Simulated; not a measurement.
# CoC+ (triplet): PBE, BLYP, r2SCAN, B97M-V, PBE0, B3LYP, wB97M-V, B2PLYP over vertical gaps between states, def2-QZVPP

How well do these functionals follow the top wave-function level for CoC+ (triplet) over vertical gaps between states?

Program: an electronic-structure code, Gaussian basis. Level of theory: def2-QZVPP, all electrons in the functionals, frozen cores in the correlation of double hybrids and RPA. These are calculated values, not measurements.

The runs, in order: PBE, BLYP, r2SCAN, B97M-V, PBE0, B3LYP, wB97M-V, B2PLYP, at charge 1, triplet; charge 1, singlet; charge 1, quintet.

2 further runs of the same task are left out: 2 set aside as unsound or not needed.

### Step 1. The system

The geometry is a PBE0/def2-TZVP stationary point (not a proven minimum).

2 atoms, charge 1, spin multiplicity 3.

Atoms are counted from 1 here; the program's logs count them from 0.

Bond lengths: Co1–C2 1.616 Å.

Coordinates:

```
atom   x (Å)   y (Å)   z (Å)
 Co1  0.0000  0.0000  0.0000
  C2  0.0000  0.0000  1.6164
```

No dispersion term is added; B97M-V, wB97M-V hold VV10 nonlocal correlation. B3LYP takes the VWN-RPA correlation.

The geometry shown and the zero of energy belong to the point charge 1, triplet. The yardstick, UCCSD(T), and other wave-function levels (R restricted, U unrestricted, valence and pair active spaces) come from earlier runs.

### Step 2. PBE, charge 1, triplet

in.yaml reads:

```yaml
crystal:
  periodic: [false, false, false]
  atoms:
    - {symbol: Co, position_ang: [0.000000, 0.000000, 0.000000]}
    - {symbol: C, position_ang: [0.000000, 0.000000, 1.616400]}
basis:
  gaussian: {orbitals: "def2-QZVPP.json"}
total_charge: 1
magnetization: {spin_polarized: true, initial_magnetization: 2}
hamiltonian: {xc: {name: PBE}}
output: {orbitals: {seedname: orbitals}}
```

Command:

```sh
dft run in.yaml --threads 2 --pin off --events-out ev --progress --plain --max-ram 24576MiB --backend cuda --devices 0, --max-vram 18GiB
```

Output:

```text
Functional definition: PBE
  name "PBE"
  cite "Perdew, Burke & Ernzerhof, Phys. Rev. Lett. 77, 3865 (1996) doi:10.1103/PhysRevLett.77.3865"
  parent pbe
  parameter kappa = 0.804
  parameter beta = 0.06672455060314922
  exchange = pbe_x(kappa = kappa, mu = beta*pi^2/3)
  correlation = pbe_c(beta = beta)
703 factors; their error is unknown
mean field evaluation 1: about -38568.4031 eV, gradient 1.9e2 eV
mean field evaluation 2: about -37833.8078 eV, gradient 4.3e2 eV
mean field evaluation 4: about -38321.9993 eV, gradient 2.8e2 eV
mean field evaluation 8: about -38599.1768 eV, gradient 9.2e1 eV
mean field evaluation 16: about -38645.2587 eV, gradient 9.1e-2 eV
mean field evaluation 32: about -38645.2589 eV, gradient 1.1e-1 eV
mean field evaluation 64: about -38644.8232 eV, gradient 1.9e0 eV
mean field evaluation 96: about -38645.2587 eV, gradient 1.7e-5 eV
mean field -38645.25873807 eV, -1420.1870639268 hartree, gradient 1.7e-5 eV, S^2 2.057036; 7 other end points of the search recorded, 0 dependent functions left out
reference -38645.25877978 eV, -1420.1870654597 hartree; 17, 15 occupied and 140, 142 virtual orbitals, 703 factors
Total energy: -38645.25877978 eV, -1420.1870654597 hartree
```

Wall time 20 s (1 × H100 (card shared with other runs) with 2 threads of AMD EPYC 7R13, shared host); peak host memory 0.8 GiB.

From the report: ⟨S²⟩ of the determinant 2.057 (pure triplet: 2.00).

### Step 3. PBE, charge 1, singlet

Edit in.yaml of step 2 so:

```diff
@@ -8,3 +8,3 @@
 total_charge: 1
-magnetization: {spin_polarized: true, initial_magnetization: 2}
+magnetization: {spin_polarized: true, initial_magnetization: 0}
 hamiltonian: {xc: {name: PBE}}
```

Launched as before.

Output (excerpt; [...] marks lines left out):

```text
Functional definition: PBE
  name "PBE"
  cite "Perdew, Burke & Ernzerhof, Phys. Rev. Lett. 77, 3865 (1996) doi:10.1103/PhysRevLett.77.3865"
  parent pbe
[...]
703 factors; their error is unknown
[...]
mean field -38645.54066743 eV, -1420.1974246399 hartree, gradient 2.1e-5 eV, S^2 0.306274; 18 other end points of the search recorded, 0 dependent functions left out
reference -38645.54070723 eV, -1420.1974261024 hartree; 16, 16 occupied and 141, 141 virtual orbitals, 703 factors
Total energy: -38645.54070723 eV, -1420.1974261024 hartree
```

It took 50 s on 1 × H100 (card shared with other runs) with 2 threads of AMD EPYC 7R13, shared host; peak host memory 0.84 GiB.

From the report: ⟨S²⟩ of the determinant 0.306 (pure singlet: 0.00).

From charge 1, triplet: -0.282 eV.

### Step 4. PBE, charge 1, quintet

Edit in.yaml of step 3 so:

```diff
@@ -8,3 +8,3 @@
 total_charge: 1
-magnetization: {spin_polarized: true, initial_magnetization: 0}
+magnetization: {spin_polarized: true, initial_magnetization: 4}
 hamiltonian: {xc: {name: PBE}}
```

Launched as before.

Output (excerpt; [...] marks lines left out):

```text
Functional definition: PBE
  name "PBE"
  cite "Perdew, Burke & Ernzerhof, Phys. Rev. Lett. 77, 3865 (1996) doi:10.1103/PhysRevLett.77.3865"
  parent pbe
[...]
703 factors; their error is unknown
[...]
mean field -38643.08265261 eV, -1420.1070942612 hartree, gradient 3.4e-6 eV, S^2 6.014136; 14 other end points of the search recorded, 0 dependent functions left out
reference -38643.08269555 eV, -1420.1070958393 hartree; 18, 14 occupied and 139, 143 virtual orbitals, 703 factors
Total energy: -38643.08269555 eV, -1420.1070958393 hartree
```

It took 35 s on 1 × H100 (card shared with other runs) with 2 threads of AMD EPYC 7R13, shared host; peak host memory 0.83 GiB.

From the report: ⟨S²⟩ of the determinant 6.014 (pure quintet: 6.00).

From charge 1, triplet: +2.176 eV.

### Step 5. BLYP, charge 1, triplet

Edit in.yaml of step 4 so:

```diff
@@ -8,4 +8,3 @@
 total_charge: 1
-magnetization: {spin_polarized: true, initial_magnetization: 4}
-hamiltonian: {xc: {name: PBE}}
-output: {orbitals: {seedname: orbitals}}
+magnetization: {spin_polarized: true, initial_magnetization: 2}
+hamiltonian: {xc: {name: BLYP}}
```

Launched as before.

Output (excerpt; [...] marks lines left out):

```text
Functional definition: BLYP
  name "BLYP"
  cite "Becke, Phys. Rev. A 38, 3098 (1988) doi:10.1103/PhysRevA.38.3098"
  cite "Lee, Yang & Parr, Phys. Rev. B 37, 785 (1988) doi:10.1103/PhysRevB.37.785"
[...]
703 factors; their error is unknown
[...]
mean field -38655.17416601 eV, -1420.5514491829 hartree, gradient 1.9e-5 eV, S^2 2.051727; 7 other end points of the search recorded, 0 dependent functions left out
reference -38655.17442859 eV, -1420.5514588323 hartree; 17, 15 occupied and 140, 142 virtual orbitals, 703 factors
Total energy: -38655.17442859 eV, -1420.5514588323 hartree
```

Run time: 19 s. Hardware: 1 × H100 (card shared with other runs) with 2 threads of AMD EPYC 7R13, shared host; peak host memory 0.79 GiB.

From the report: ⟨S²⟩ of the determinant 2.052 (pure triplet: 2.00).

### Step 6. BLYP, charge 1, singlet

Edit in.yaml of step 5 so:

```diff
@@ -8,3 +8,3 @@
 total_charge: 1
-magnetization: {spin_polarized: true, initial_magnetization: 2}
+magnetization: {spin_polarized: true, initial_magnetization: 0}
 hamiltonian: {xc: {name: BLYP}}
```

Launched as before.

Output (excerpt; [...] marks lines left out):

```text
Functional definition: BLYP
  name "BLYP"
  cite "Becke, Phys. Rev. A 38, 3098 (1988) doi:10.1103/PhysRevA.38.3098"
  cite "Lee, Yang & Parr, Phys. Rev. B 37, 785 (1988) doi:10.1103/PhysRevB.37.785"
[...]
703 factors; their error is unknown
[...]
mean field -38655.42357968 eV, -1420.5606149662 hartree, gradient 2.6e-5 eV, S^2 0.308183; 18 other end points of the search recorded, 0 dependent functions left out
reference -38655.42384180 eV, -1420.5606245988 hartree; 16, 16 occupied and 141, 141 virtual orbitals, 703 factors
Total energy: -38655.42384180 eV, -1420.5606245988 hartree
```

Run time: 49 s. Hardware: 1 × H100 (card shared with other runs) with 2 threads of AMD EPYC 7R13, shared host; peak host memory 0.84 GiB.

From the report: ⟨S²⟩ of the determinant 0.308 (pure singlet: 0.00).

From charge 1, triplet: -0.249 eV.

### Step 7. BLYP, charge 1, quintet

Edit in.yaml of step 6 so:

```diff
@@ -8,3 +8,3 @@
 total_charge: 1
-magnetization: {spin_polarized: true, initial_magnetization: 0}
+magnetization: {spin_polarized: true, initial_magnetization: 4}
 hamiltonian: {xc: {name: BLYP}}
```

Launched as before.

Output (excerpt; [...] marks lines left out):

```text
Functional definition: BLYP
  name "BLYP"
  cite "Becke, Phys. Rev. A 38, 3098 (1988) doi:10.1103/PhysRevA.38.3098"
  cite "Lee, Yang & Parr, Phys. Rev. B 37, 785 (1988) doi:10.1103/PhysRevB.37.785"
[...]
703 factors; their error is unknown
[...]
mean field -38652.92507420 eV, -1420.4687965831 hartree, gradient 3.0e-6 eV, S^2 6.015544; 10 other end points of the search recorded, 0 dependent functions left out
reference -38652.92533718 eV, -1420.4688062477 hartree; 18, 14 occupied and 139, 143 virtual orbitals, 703 factors
Total energy: -38652.92533718 eV, -1420.4688062477 hartree
```

Wall time 24 s (1 × H100 (card shared with other runs) with 2 threads of AMD EPYC 7R13, shared host); peak host memory 0.83 GiB.

From the report: ⟨S²⟩ of the determinant 6.016 (pure quintet: 6.00).

From charge 1, triplet: +2.249 eV.

### Step 8. r2SCAN, charge 1, triplet

Edit in.yaml of step 7 so:

```diff
@@ -8,3 +8,3 @@
 total_charge: 1
-magnetization: {spin_polarized: true, initial_magnetization: 4}
-hamiltonian: {xc: {name: BLYP}}
+magnetization: {spin_polarized: true, initial_magnetization: 2}
+hamiltonian: {xc: {name: r2SCAN}}
```

The command is unchanged.

Output (excerpt; [...] marks lines left out):

```text
Functional definition: r2SCAN
  name "r2SCAN"
  cite "Furness, Kaplan, Ning, Perdew & Sun, J. Phys. Chem. Lett. 11, 8208 (2020) doi:10.1021/acs.jpclett.0c02405"
  cite "Furness, Kaplan, Ning, Perdew & Sun, J. Phys. Chem. Lett. 11, 9248 (2020) doi:10.1021/acs.jpclett.0c03077"
  parent r2scan
[...]
703 factors; their error is unknown
[...]
mean field -38651.44755366 eV, -1420.4144987047 hartree, gradient 1.3e-5 eV, S^2 2.180375; 7 other end points of the search recorded, 0 dependent functions left out
reference -38651.44756849 eV, -1420.4144992500 hartree; 17, 15 occupied and 140, 142 virtual orbitals, 703 factors
Total energy: -38651.44756849 eV, -1420.4144992500 hartree
```

Run time: 16 s. Hardware: 1 × H100 (card shared with other runs) with 2 threads of AMD EPYC 7R13, shared host; peak host memory 0.83 GiB.

From the report: ⟨S²⟩ of the determinant 2.180 (pure triplet: 2.00).

### Step 9. r2SCAN, charge 1, singlet

Edit in.yaml of step 8 so:

```diff
@@ -8,3 +8,3 @@
 total_charge: 1
-magnetization: {spin_polarized: true, initial_magnetization: 2}
+magnetization: {spin_polarized: true, initial_magnetization: 0}
 hamiltonian: {xc: {name: r2SCAN}}
```

Launched as before.

Output (excerpt; [...] marks lines left out):

```text
Functional definition: r2SCAN
  name "r2SCAN"
  cite "Furness, Kaplan, Ning, Perdew & Sun, J. Phys. Chem. Lett. 11, 8208 (2020) doi:10.1021/acs.jpclett.0c02405"
  cite "Furness, Kaplan, Ning, Perdew & Sun, J. Phys. Chem. Lett. 11, 9248 (2020) doi:10.1021/acs.jpclett.0c03077"
  parent r2scan
[...]
703 factors; their error is unknown
[...]
mean field -38651.39644240 eV, -1420.4126204007 hartree, gradient 6.9e-6 eV, S^2 1.215698; 24 other end points of the search recorded, 0 dependent functions left out
reference -38651.39645686 eV, -1420.4126209323 hartree; 16, 16 occupied and 141, 141 virtual orbitals, 703 factors
Total energy: -38651.39645686 eV, -1420.4126209323 hartree
```

Run time: 35 s. Hardware: 1 × H100 (card shared with other runs) with 2 threads of AMD EPYC 7R13, shared host; peak host memory 0.85 GiB.

From the report: ⟨S²⟩ of the determinant 1.216 (pure singlet: 0.00). The determinant is far from a pure spin state, so its energy mixes those of several spin states (harmless only where they are near-degenerate, as at dissociation).

From charge 1, triplet: +0.051 eV.

### Step 10. r2SCAN, charge 1, quintet

Edit in.yaml of step 9 so:

```diff
@@ -8,3 +8,3 @@
 total_charge: 1
-magnetization: {spin_polarized: true, initial_magnetization: 0}
+magnetization: {spin_polarized: true, initial_magnetization: 4}
 hamiltonian: {xc: {name: r2SCAN}}
```

Launched as before.

Output (excerpt; [...] marks lines left out):

```text
Functional definition: r2SCAN
  name "r2SCAN"
  cite "Furness, Kaplan, Ning, Perdew & Sun, J. Phys. Chem. Lett. 11, 8208 (2020) doi:10.1021/acs.jpclett.0c02405"
  cite "Furness, Kaplan, Ning, Perdew & Sun, J. Phys. Chem. Lett. 11, 9248 (2020) doi:10.1021/acs.jpclett.0c03077"
  parent r2scan
[...]
703 factors; their error is unknown
[...]
mean field -38649.89490456 eV, -1420.3574399029 hartree, gradient 1.7e-6 eV, S^2 6.013977; 11 other end points of the search recorded, 0 dependent functions left out
reference -38649.89491967 eV, -1420.3574404582 hartree; 18, 14 occupied and 139, 143 virtual orbitals, 703 factors
Total energy: -38649.89491967 eV, -1420.3574404582 hartree
```

Run time: 20 s. Hardware: 1 × H100 (card shared with other runs) with 2 threads of AMD EPYC 7R13, shared host; peak host memory 0.84 GiB.

From the report: ⟨S²⟩ of the determinant 6.014 (pure quintet: 6.00).

From charge 1, triplet: +1.553 eV.

### Step 11. B97M-V, charge 1, triplet

Edit in.yaml of step 10 so:

```diff
@@ -8,3 +8,3 @@
 total_charge: 1
-magnetization: {spin_polarized: true, initial_magnetization: 4}
-hamiltonian: {xc: {name: r2SCAN}}
+magnetization: {spin_polarized: true, initial_magnetization: 2}
+hamiltonian: {xc: {name: B97M-V}}
```

Launched as before.

Output (excerpt; [...] marks lines left out):

```text
Functional definition: B97M-V
  name "B97M-V"
  cite "Mardirossian & Head-Gordon, J. Chem. Phys. 142, 074111 (2015) doi:10.1063/1.4907719"
  cite "Becke, J. Chem. Phys. 107, 8554 (1997) doi:10.1063/1.475007"
  cite "Vydrov & Van Voorhis, J. Chem. Phys. 133, 244103 (2010) doi:10.1063/1.3521275"
  # Of w^i u^j: cxij and so on, Table III.
[...]
  gx(w, u) = cx00 + cx01*u + cx02*u^2 + (cx10 + cx11*u)*w
  gss(w, u) = css00 + css02*u^2 + css10*w + (css32*w^3 + css42*w^4)*u^2
  gos(w, u) = cos00 + cos01*u + cos03*u^3 + cos10*w + cos32*w^3*u^2
[...]
      + integral(e_c_pw_mod_opposite_spin*gos(b97_w_opposite, b97_u_opposite)) + vv10(b, c)
703 factors; their error is unknown
[...]
mean field -38644.09944641 eV, -1420.1444607442 hartree, gradient 3.1e-5 eV, S^2 2.218336; 9 other end points of the search recorded, 0 dependent functions left out
reference -38644.09950466 eV, -1420.1444628848 hartree; 17, 15 occupied and 140, 142 virtual orbitals, 703 factors
Total energy: -38644.09950466 eV, -1420.1444628848 hartree
```

Wall time 14 s (1 × H100 (card shared with other runs) with 2 threads of AMD EPYC 7R13, shared host); peak host memory 0.88 GiB.

From the report: ⟨S²⟩ of the determinant 2.218 (pure triplet: 2.00).

### Step 12. B97M-V, charge 1, singlet

Edit in.yaml of step 11 so:

```diff
@@ -8,3 +8,3 @@
 total_charge: 1
-magnetization: {spin_polarized: true, initial_magnetization: 2}
+magnetization: {spin_polarized: true, initial_magnetization: 0}
 hamiltonian: {xc: {name: B97M-V}}
```

The command is unchanged.

Output (excerpt; [...] marks lines left out):

```text
Functional definition: B97M-V
  name "B97M-V"
  cite "Mardirossian & Head-Gordon, J. Chem. Phys. 142, 074111 (2015) doi:10.1063/1.4907719"
  cite "Becke, J. Chem. Phys. 107, 8554 (1997) doi:10.1063/1.475007"
  cite "Vydrov & Van Voorhis, J. Chem. Phys. 133, 244103 (2010) doi:10.1063/1.3521275"
  # Of w^i u^j: cxij and so on, Table III.
[...]
  gx(w, u) = cx00 + cx01*u + cx02*u^2 + (cx10 + cx11*u)*w
  gss(w, u) = css00 + css02*u^2 + css10*w + (css32*w^3 + css42*w^4)*u^2
  gos(w, u) = cos00 + cos01*u + cos03*u^3 + cos10*w + cos32*w^3*u^2
[...]
      + integral(e_c_pw_mod_opposite_spin*gos(b97_w_opposite, b97_u_opposite)) + vv10(b, c)
703 factors; their error is unknown
[...]
mean field -38643.95464503 eV, -1420.1391393917 hartree, gradient 4.6e-6 eV, S^2 1.493138; 20 other end points of the search recorded, 0 dependent functions left out
reference -38643.95470421 eV, -1420.1391415666 hartree; 16, 16 occupied and 141, 141 virtual orbitals, 703 factors
Total energy: -38643.95470421 eV, -1420.1391415666 hartree
```

Wall time 54 s (1 × H100 (card shared with other runs) with 2 threads of AMD EPYC 7R13, shared host); peak host memory 0.89 GiB.

From the report: ⟨S²⟩ of the determinant 1.493 (pure singlet: 0.00). The determinant is far from a pure spin state, so its energy mixes those of several spin states (harmless only where they are near-degenerate, as at dissociation).

From charge 1, triplet: +0.145 eV.

### Step 13. B97M-V, charge 1, quintet

Edit in.yaml of step 12 so:

```diff
@@ -8,3 +8,3 @@
 total_charge: 1
-magnetization: {spin_polarized: true, initial_magnetization: 0}
+magnetization: {spin_polarized: true, initial_magnetization: 4}
 hamiltonian: {xc: {name: B97M-V}}
```

Launched as before.

Output (excerpt; [...] marks lines left out):

```text
Functional definition: B97M-V
  name "B97M-V"
  cite "Mardirossian & Head-Gordon, J. Chem. Phys. 142, 074111 (2015) doi:10.1063/1.4907719"
  cite "Becke, J. Chem. Phys. 107, 8554 (1997) doi:10.1063/1.475007"
  cite "Vydrov & Van Voorhis, J. Chem. Phys. 133, 244103 (2010) doi:10.1063/1.3521275"
  # Of w^i u^j: cxij and so on, Table III.
[...]
  gx(w, u) = cx00 + cx01*u + cx02*u^2 + (cx10 + cx11*u)*w
  gss(w, u) = css00 + css02*u^2 + css10*w + (css32*w^3 + css42*w^4)*u^2
  gos(w, u) = cos00 + cos01*u + cos03*u^3 + cos10*w + cos32*w^3*u^2
[...]
      + integral(e_c_pw_mod_opposite_spin*gos(b97_w_opposite, b97_u_opposite)) + vv10(b, c)
703 factors; their error is unknown
[...]
mean field -38642.52272094 eV, -1420.0865171518 hartree, gradient 3.9e-6 eV, S^2 6.011103; 6 other end points of the search recorded, 0 dependent functions left out
reference -38642.52278028 eV, -1420.0865193325 hartree; 18, 14 occupied and 139, 143 virtual orbitals, 703 factors
Total energy: -38642.52278028 eV, -1420.0865193325 hartree
```

It took 34 s on 1 × H100 (card shared with other runs) with 2 threads of AMD EPYC 7R13, shared host; peak host memory 0.88 GiB.

From the report: ⟨S²⟩ of the determinant 6.011 (pure quintet: 6.00).

From charge 1, triplet: +1.577 eV.

### Step 14. PBE0, charge 1, triplet

Edit in.yaml of step 13 so:

```diff
@@ -8,3 +8,4 @@
 total_charge: 1
-magnetization: {spin_polarized: true, initial_magnetization: 4}
-hamiltonian: {xc: {name: B97M-V}}
+magnetization: {spin_polarized: true, initial_magnetization: 2}
+hamiltonian: {xc: {name: PBE0}}
+output: {orbitals: {seedname: orbitals}}
```

Launched as before.

Output:

```text
Functional definition: PBE0
  name "PBE0"
  cite "Adamo & Barone, J. Chem. Phys. 110, 6158 (1999) doi:10.1063/1.478522"
  cite "Perdew, Burke & Ernzerhof, Phys. Rev. Lett. 77, 3865 (1996) doi:10.1103/PhysRevLett.77.3865"
  parent pbe
  parameter a = 0.25
  parameter kappa = 0.804
  parameter beta = 0.06672455060314922
  exchange = (1 - a)*pbe_x(kappa = kappa, mu = beta*pi^2/3) + a*exact_x
  correlation = pbe_c(beta = beta)
822 factors; their error is unknown
mean field evaluation 1: about -38578.5998 eV, gradient 1.7e2 eV
mean field evaluation 2: about -37906.6793 eV, gradient 3.8e2 eV
mean field evaluation 4: about -38443.2219 eV, gradient 2.1e2 eV
mean field evaluation 8: about -38643.6711 eV, gradient 1.2e1 eV
mean field evaluation 16: about -38644.2452 eV, gradient 1.5e-1 eV
mean field evaluation 32: about -38644.2453 eV, gradient 3.8e-5 eV
mean field -38644.24529288 eV, -1420.1498205030 hartree, gradient 5.8e-6 eV, S^2 2.357067; 2 other end points of the search recorded, 0 dependent functions left out
reference -38644.24532365 eV, -1420.1498216337 hartree; 17, 15 occupied and 140, 142 virtual orbitals, 822 factors
Total energy: -38644.24532365 eV, -1420.1498216337 hartree
```

It took 6 s on 1 × H100 (card shared with other runs) with 2 threads of AMD EPYC 7R13, shared host; peak host memory 0.82 GiB.

From the report: ⟨S²⟩ of the determinant 2.357 (pure triplet: 2.00).

### Step 15. PBE0, charge 1, singlet

Edit in.yaml of step 14 so:

```diff
@@ -8,3 +8,3 @@
 total_charge: 1
-magnetization: {spin_polarized: true, initial_magnetization: 2}
+magnetization: {spin_polarized: true, initial_magnetization: 0}
 hamiltonian: {xc: {name: PBE0}}
```

Same command.

Output (excerpt; [...] marks lines left out):

```text
Functional definition: PBE0
  name "PBE0"
  cite "Adamo & Barone, J. Chem. Phys. 110, 6158 (1999) doi:10.1063/1.478522"
  cite "Perdew, Burke & Ernzerhof, Phys. Rev. Lett. 77, 3865 (1996) doi:10.1103/PhysRevLett.77.3865"
  parent pbe
[...]
822 factors; their error is unknown
[...]
mean field -38644.28098467 eV, -1420.1511321522 hartree, gradient 9.3e-6 eV, S^2 1.586355; 16 other end points of the search recorded, 0 dependent functions left out
reference -38644.28101556 eV, -1420.1511332875 hartree; 16, 16 occupied and 141, 141 virtual orbitals, 822 factors
Total energy: -38644.28101556 eV, -1420.1511332875 hartree
```

It took 30 s on 1 × H100 (card shared with other runs) with 2 threads of AMD EPYC 7R13, shared host; peak host memory 0.82 GiB.

From the report: ⟨S²⟩ of the determinant 1.586 (pure singlet: 0.00). The determinant is far from a pure spin state, so its energy mixes those of several spin states (harmless only where they are near-degenerate, as at dissociation).

From charge 1, triplet: -0.036 eV.

### Step 16. PBE0, charge 1, quintet

Edit in.yaml of step 15 so:

```diff
@@ -8,3 +8,3 @@
 total_charge: 1
-magnetization: {spin_polarized: true, initial_magnetization: 0}
+magnetization: {spin_polarized: true, initial_magnetization: 4}
 hamiltonian: {xc: {name: PBE0}}
```

Launched as before.

Output:

```text
Functional definition: PBE0
  name "PBE0"
  cite "Adamo & Barone, J. Chem. Phys. 110, 6158 (1999) doi:10.1063/1.478522"
  cite "Perdew, Burke & Ernzerhof, Phys. Rev. Lett. 77, 3865 (1996) doi:10.1103/PhysRevLett.77.3865"
  parent pbe
  parameter a = 0.25
  parameter kappa = 0.804
  parameter beta = 0.06672455060314922
  exchange = (1 - a)*pbe_x(kappa = kappa, mu = beta*pi^2/3) + a*exact_x
  correlation = pbe_c(beta = beta)
822 factors; their error is unknown
mean field evaluation 1: about -38615.2743 eV, gradient 1.2e2 eV
mean field evaluation 2: about -38100.8973 eV, gradient 3.2e2 eV
mean field evaluation 4: about -38639.1533 eV, gradient 3.8e1 eV
mean field evaluation 8: about -38642.8363 eV, gradient 3.8e-1 eV
mean field evaluation 16: about -38642.9405 eV, gradient 2.3e-1 eV
mean field evaluation 32: about -38642.9409 eV, gradient 2.5e-5 eV
mean field -38642.94089377 eV, -1420.1018847200 hartree, gradient 1.9e-6 eV, S^2 6.030674; 5 other end points of the search recorded, 0 dependent functions left out
reference -38642.94092500 eV, -1420.1018858677 hartree; 18, 14 occupied and 139, 143 virtual orbitals, 822 factors
Total energy: -38642.94092500 eV, -1420.1018858677 hartree
```

Run time: 7.5 s. Hardware: 1 × H100 (card shared with other runs) with 2 threads of AMD EPYC 7R13, shared host; peak host memory 0.83 GiB.

From the report: ⟨S²⟩ of the determinant 6.031 (pure quintet: 6.00).

From charge 1, triplet: +1.304 eV.

(Continued in part 2 of 2.)
